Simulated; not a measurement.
# CH4F2OSi: single points with varied inputs, part 2 of 2

Gaussian basis; the settings change from run to run.

## (7) r2SCANh/def2-SVPD

Options: density fitting with cc-pVTZ-jkfit, finite nuclei, the search for lower states set to off.

The input, in.yaml:

```yaml
crystal:
  periodic: [false, false, false]
  atoms:
    - {symbol: C, position_ang: [-1.189366, 0.338851, -0.162218]}
    - {symbol: Si, position_ang: [0.580149, -0.130659, -0.192539]}
    - {symbol: O, position_ang: [1.083436, -0.479889, 1.307965]}
    - {symbol: F, position_ang: [0.827394, -1.374009, -1.151860]}
    - {symbol: F, position_ang: [1.471942, 1.032712, -0.807868]}
    - {symbol: H, position_ang: [-1.795548, -0.480127, 0.229618]}
    - {symbol: H, position_ang: [-1.342063, 1.213251, 0.473252]}
    - {symbol: H, position_ang: [-1.540115, 0.577495, -1.168093]}
    - {symbol: H, position_ang: [1.992671, -0.743924, 1.454744]}
basis:
  gaussian: {orbitals: def2-SVPD, fitting: {mean_field: cc-pVTZ-jkfit}, nuclear_model: gaussian}
hamiltonian: {xc: {name: r2SCANh}}
scf: {lower_state_search: off}
output: {forces: true}
```

The run is started by

```sh
$ dft run in.yaml --threads 4 --pin off --events-out ev --progress --plain --max-ram 10444MiB
```

Output, cut to the lines that bear on the results:

```text
Functional definition: r2SCANh
  name "r2SCANh"
  cite "Bursch, Neugebauer, Ehlert & Grimme, J. Chem. Phys. 156, 134105 (2022) doi:10.1063/5.0086040"
  cite "Furness, Kaplan, Ning, Perdew & Sun, J. Phys. Chem. Lett. 11, 8208 (2020) doi:10.1021/acs.jpclett.0c02405"
  cite "Furness, Kaplan, Ning, Perdew & Sun, J. Phys. Chem. Lett. 11, 9248 (2020) doi:10.1021/acs.jpclett.0c03077"
  parent r2scan
[...]
557 factors; integrals over basis functions are off by at most 2.0e-1 eV
[...]
mean field -16452.36154540 eV, -604.6131349821 hartree, gradient 7.9e-6 eV, S^2 0.000000; 0 other end points of the search recorded, 0 dependent functions left out
[...]
reference -16452.36155935 eV, -604.6131354950 hartree; 25, 25 occupied and 120, 120 virtual orbitals, 557 factors
Total energy: -16452.36155935 eV, -604.6131354950 hartree
Atom 0 at    -1.189366     0.338851    -0.162218 Å, force     0.186545    -0.045999    -0.027464 eV/Å
Atom 1 at     0.580149    -0.130659    -0.192539 Å, force    -1.147913     0.235812     0.500489 eV/Å
Atom 2 at     1.083436    -0.479889     1.307965 Å, force     0.231916    -0.151501     0.626146 eV/Å
Atom 3 at     0.827394    -1.374009    -1.151860 Å, force     0.199972    -0.921699    -0.725460 eV/Å
Atom 4 at     1.471942     1.032712    -0.807868 Å, force     0.676545     0.858003    -0.470929 eV/Å
Atom 5 at    -1.795548    -0.480127     0.229618 Å, force    -0.111905    -0.142553     0.074453 eV/Å
Atom 6 at    -1.342063     1.213251     0.473252 Å, force    -0.032557     0.153794     0.116963 eV/Å
Atom 7 at    -1.540115     0.577495    -1.168093 Å, force    -0.070034     0.044158    -0.177299 eV/Å
Atom 8 at     1.992671    -0.743924     1.454744 Å, force     0.067430    -0.030015     0.083102 eV/Å
Dipole moment:    -0.117268     0.001961     0.207022 e Å
Checks for a lower state left out: stability, starts, cluster_reference, orbital_swaps, neighbouring_geometries, increment
```

It took 1.5 s on 4 threads of AMD EPYC 7B13, shared host.

Largest force 1.274 eV/Å, dipole 1.14 D.

## (8) PBEsol/cc-pVTZ

in.yaml: that of step 7 with these lines changed.

```diff
@@ -13,5 +13,4 @@
 basis:
-  gaussian: {orbitals: def2-SVPD, fitting: {mean_field: cc-pVTZ-jkfit}, nuclear_model: gaussian}
-hamiltonian: {xc: {name: r2SCANh}}
-scf: {lower_state_search: off}
+  gaussian: {orbitals: cc-pVTZ}
+hamiltonian: {xc: {name: PBEsol}}
 output: {forces: true}
```

The command is unchanged.

Output, cut to the lines that bear on the results:

```text
Functional definition: PBEsol
  name "PBEsol"
  cite "Perdew et al., Phys. Rev. Lett. 100, 136406 (2008) doi:10.1103/PhysRevLett.100.136406"
  cite "Perdew, Burke & Ernzerhof, Phys. Rev. Lett. 77, 3865 (1996) doi:10.1103/PhysRevLett.77.3865"
  parent pbesol
[...]
1138 factors; their error is unknown
[...]
mean field -16415.03555835 eV, -603.2414302585 hartree, gradient 2.8e-5 eV, S^2 0.000000; 0 other end points of the search recorded, 0 dependent functions left out
[...]
reference -16415.03559386 eV, -603.2414315637 hartree; 25, 25 occupied and 185, 185 virtual orbitals, 1138 factors
Total energy: -16415.03559386 eV, -603.2414315637 hartree
Atom 0 at    -1.189366     0.338851    -0.162218 Å, force     0.119580    -0.034844     0.019712 eV/Å
Atom 1 at     0.580149    -0.130659    -0.192539 Å, force    -0.448033     0.097329     0.158382 eV/Å
Atom 2 at     1.083436    -0.479889     1.307965 Å, force    -0.395458     0.036198     0.486488 eV/Å
Atom 3 at     0.827394    -1.374009    -1.151860 Å, force     0.101590    -0.570432    -0.447749 eV/Å
Atom 4 at     1.471942     1.032712    -0.807868 Å, force     0.399347     0.541569    -0.288717 eV/Å
Atom 5 at    -1.795548    -0.480127     0.229618 Å, force    -0.170438    -0.216687     0.104018 eV/Å
Atom 6 at    -1.342063     1.213251     0.473252 Å, force    -0.049158     0.236266     0.169110 eV/Å
Atom 7 at    -1.540115     0.577495    -1.168093 Å, force    -0.091370     0.062920    -0.267697 eV/Å
Atom 8 at     1.992671    -0.743924     1.454744 Å, force     0.533939    -0.152319     0.066454 eV/Å
Dipole moment:    -0.092813    -0.003810     0.201533 e Å
```

Wall time 1.6 s (4 threads of AMD EPYC 7B13, shared host); peak memory 0.25 GiB.

Largest force 0.732 eV/Å, dipole 1.07 D.

## (9) B3LYP/pcseg-2

Set apart from the defaults: D4 dispersion, high accuracy.

in.yaml: that of step 8 with these lines changed.

```diff
@@ -13,4 +13,5 @@
 basis:
-  gaussian: {orbitals: cc-pVTZ}
-hamiltonian: {xc: {name: PBEsol}}
+  gaussian: {orbitals: pcseg-2}
+hamiltonian: {xc: {name: B3LYP}, dispersion: d4}
+accuracy: high
 output: {forces: true}
```

Launched as before.

Output, cut to the lines that bear on the results:

```text
Functional definition: B3LYP
  name "B3LYP"
  cite "Stephens, Devlin, Chabalowski & Frisch, J. Phys. Chem. 98, 11623 (1994) doi:10.1021/j100096a001"
  cite "Becke, Phys. Rev. A 38, 3098 (1988) doi:10.1103/PhysRevA.38.3098"
  cite "Lee, Yang & Parr, Phys. Rev. B 37, 785 (1988) doi:10.1103/PhysRevB.37.785"
  cite "Vosko, Wilk & Nusair, Can. J. Phys. 58, 1200 (1980) doi:10.1139/p80-159"
[...]
3794 factors; integrals over basis functions are off by at most 9.8e-9 eV
[...]
mean field -16471.44209320 eV, -605.3143321807 hartree, gradient 3.6e-8 eV, S^2 0.000000; 0 other end points of the search recorded, 0 dependent functions left out
[...]
reference -16471.44213701 eV, -605.3143337907 hartree; 25, 25 occupied and 185, 185 virtual orbitals, 3794 factors
Total energy: -16471.71104563 eV, -605.3242160000 hartree
Atom 0 at    -1.189366     0.338851    -0.162218 Å, force    -0.112091     0.030636    -0.004205 eV/Å
Atom 1 at     0.580149    -0.130659    -0.192539 Å, force    -0.115281     0.028676     0.014743 eV/Å
Atom 2 at     1.083436    -0.479889     1.307965 Å, force     0.082896    -0.033023     0.076603 eV/Å
Atom 3 at     0.827394    -1.374009    -1.151860 Å, force     0.026686    -0.133151    -0.095012 eV/Å
Atom 4 at     1.471942     1.032712    -0.807868 Å, force     0.095101     0.122512    -0.058366 eV/Å
Atom 5 at    -1.795548    -0.480127     0.229618 Å, force     0.015447     0.054044    -0.023223 eV/Å
Atom 6 at    -1.342063     1.213251     0.473252 Å, force    -0.011437    -0.046281    -0.037750 eV/Å
Atom 7 at    -1.540115     0.577495    -1.168093 Å, force    -0.000275    -0.008575     0.059614 eV/Å
Atom 8 at     1.992671    -0.743924     1.454744 Å, force     0.018954    -0.014838     0.067595 eV/Å
Dipole moment:    -0.101965    -0.001435     0.202155 e Å
```

Wall time 11 s (4 threads of AMD EPYC 7B13, shared host); peak memory 1.3 GiB.

Largest force 0.166 eV/Å, dipole 1.09 D.

## (10) r2SCANh/cc-pVTZ-DK

Set apart from the defaults: atoms shaken by 0.08 Å, a grid of angular degree 47, D3(BJ) dispersion.

The input, in.yaml:

```yaml
crystal:
  periodic: [false, false, false]
  atoms:
    - {symbol: C, position_ang: [-1.173345, 0.442819, -0.102708]}
    - {symbol: Si, position_ang: [0.538109, -0.215802, -0.252163]}
    - {symbol: O, position_ang: [1.003515, -0.379820, 1.372027]}
    - {symbol: F, position_ang: [0.783587, -1.400093, -1.213228]}
    - {symbol: F, position_ang: [1.669114, 1.056296, -0.778162]}
    - {symbol: H, position_ang: [-1.742887, -0.533304, 0.201646]}
    - {symbol: H, position_ang: [-1.308828, 1.123016, 0.332852]}
    - {symbol: H, position_ang: [-1.584822, 0.759403, -1.222609]}
    - {symbol: H, position_ang: [2.061299, -0.684089, 1.541955]}
basis:
  gaussian: {orbitals: cc-pVTZ-DK, final_grid: {core_spheres: 20, valence_spheres: 16, degree: 47}}
hamiltonian: {xc: {name: r2SCANh}, dispersion: d3bj}
```

Launched as before.

Output, cut to the lines that bear on the results:

```text
Warning: the engine holds no damping parameters fitted to this dispersion correction and functional, so the run takes those fitted to r2scanh beside the three-body term, which d3bj leaves out (hamiltonian.dispersion, under Limitations)
Functional definition: r2SCANh
  name "r2SCANh"
  cite "Bursch, Neugebauer, Ehlert & Grimme, J. Chem. Phys. 156, 134105 (2022) doi:10.1063/5.0086040"
  cite "Furness, Kaplan, Ning, Perdew & Sun, J. Phys. Chem. Lett. 11, 8208 (2020) doi:10.1021/acs.jpclett.0c02405"
  cite "Furness, Kaplan, Ning, Perdew & Sun, J. Phys. Chem. Lett. 11, 9248 (2020) doi:10.1021/acs.jpclett.0c03077"
  parent r2scan
[...]
1133 factors; their error is unknown
[...]
mean field -16484.38370982 eV, -605.7899278193 hartree, gradient 3.9e-5 eV, S^2 0.000000; 0 other end points of the search recorded, 0 dependent functions left out
reference -16484.38371940 eV, -605.7899281713 hartree; 25, 25 occupied and 185, 185 virtual orbitals, 1133 factors
Total energy: -16484.42660663 eV, -605.7915042478 hartree
Relativity: scalar
```

Run time: 2.9 s. Hardware: 4 threads of AMD EPYC 7B13, shared host; peak memory 0.4 GiB.

## (11) All runs side by side

| level | charge | multiplicity | geometry | functions | energy (eV) | time |
| --- | --- | --- | --- | --- | --- | --- |
| SPW92/def2-SVP | 0 | 1 | relaxed | 94 | -16365.473 | 0.3 s |
| PBEsol/pcseg-2 | 0 | 1 | relaxed | 210 | -16415.894 | 6.5 s |
| wB97M-V/cc-pVTZ | 1 | 2 | relaxed | 210 | -16454.470 | 38 s |
| B2GP-PLYP/aug-pcseg-2 | 0 | 3 | relaxed | 326 | -16450.670 | 52 s |
| wB97M-V/def2-SVPD | 1 | 2 | relaxed | 145 | -16441.729 | 9.5 s |
| r2SCANh/def2-SVPD | 0 | 1 | relaxed | 145 | -16452.362 | 1.5 s |
| PBEsol/cc-pVTZ | 0 | 1 | relaxed | 210 | -16415.036 | 1.6 s |
| B3LYP/pcseg-2 | 0 | 1 | relaxed | 210 | -16471.711 | 11 s |
| r2SCANh/cc-pVTZ-DK | 0 | 1 | shaken | 210 | -16484.427 | 2.9 s |

## (12) Outcome

This closing draws on all 2 parts.

```
                                         quantity                        value
                                             runs                            9
                                         quickest        SPW92/def2-SVP, 0.3 s
                                          slowest  B2GP-PLYP/aug-pcseg-2, 52 s
spread of total energies, same state and geometry                     106.2 eV
                  dipole, same state and geometry               1.07 to 1.14 D
```

**Reading.** Run time spans a factor of 173, from SPW92/def2-SVP to B2GP-PLYP/aug-pcseg-2. The jobs differ in tasks and options as well as level. The totals spread over 106 eV; they can't be compared across methods or bases. At the PBE0-D4/def2-TZVP geometry and in the same state, runs without warnings or point charges leave forces up to 1.27 eV/Å (r2SCANh/def2-SVPD). At that geometry and state the dipole changes by 7 % between the lowest and highest value.
